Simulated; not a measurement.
The system is Mg2Ti.

```
CELL_PARAMETERS angstrom
5.77330 -1.48006 0.00000
5.77330 1.48006 0.00000
-1.63942 0.00000 7.15086
ATOMIC_POSITIONS crystal
Ti 0.79854 0.79854 0.38083
Ti 0.20146 0.20146 0.61917
Mg 0.14173 0.14173 0.02313
Mg 0.52943 0.52943 0.31199
Mg 0.47057 0.47057 0.68801
Mg 0.85827 0.85827 0.97687
```

The cell comes from a database or a generator and needn't be the stable form of this composition.

```yaml
Program: an electronic-structure code
Task: single point
Functional: PBE
Potentials_or_basis: built-in PAW
Cutoff: "420 eV (not typed: the program's choice for these potentials)"
k_mesh: 9 × 9 × 4
Occupations: fermi-dirac, width 0.05 eV
Spin: no spin polarisation
```

On this cell: pressure 0.4 GPa; largest force 0.070 eV/Å; band gap on the k mesh none (metal or under the smearing width).

The same run follows on a disturbed copy (atoms moved at random, drawn with an rms of 0.05 Å):

```
Ti Mg
1.0
     5.77330   -1.48006    0.00000
     5.77330    1.48006    0.00000
    -1.63942    0.00000    7.15086
Ti Mg
2 4
Direct
  0.81599 0.78061 0.38989
  0.21787 0.17591 0.61793
  0.14564 0.13162 0.02546
  0.54148 0.51945 0.30627
  0.46678 0.47891 0.69018
  0.85269 0.86330 0.97751
```

Q: What does the disturbed cell give?

A: The energy (extrapolated to zero smearing) moves by +5.6 meV/atom; pressure 0.5 GPa; largest force 0.315 eV/Å; band gap on the k mesh none (metal or under the smearing width).

Forces in eV/Å, atoms in the order of the input:
```
Ti   0.091  0.047 -0.298
Ti   0.142  0.111  0.218
Mg   0.175  0.018 -0.096
Mg  -0.196 -0.007  0.166
Mg  -0.131 -0.104 -0.010
Mg  -0.082 -0.065  0.021
```

Stress tensor (GPa, compression positive):
```
 0.38 -0.02 -0.36
-0.02  0.49  0.02
-0.36  0.02  0.72
```

Time and hardware: of two timed runs behind this (PBE single point; inputs of 6 atoms), the shorter took 8.9 s of wall time and the longer 33 s, on 2 threads of Arm Neoverse V2. Launch command: `dft run input.yaml --threads 2 --pin off --max-ram 5120MiB --backend cpu --events-out ev --progress --plain --runs-dir out`. The hosts were shared, so the times are rough. The program was a development build.
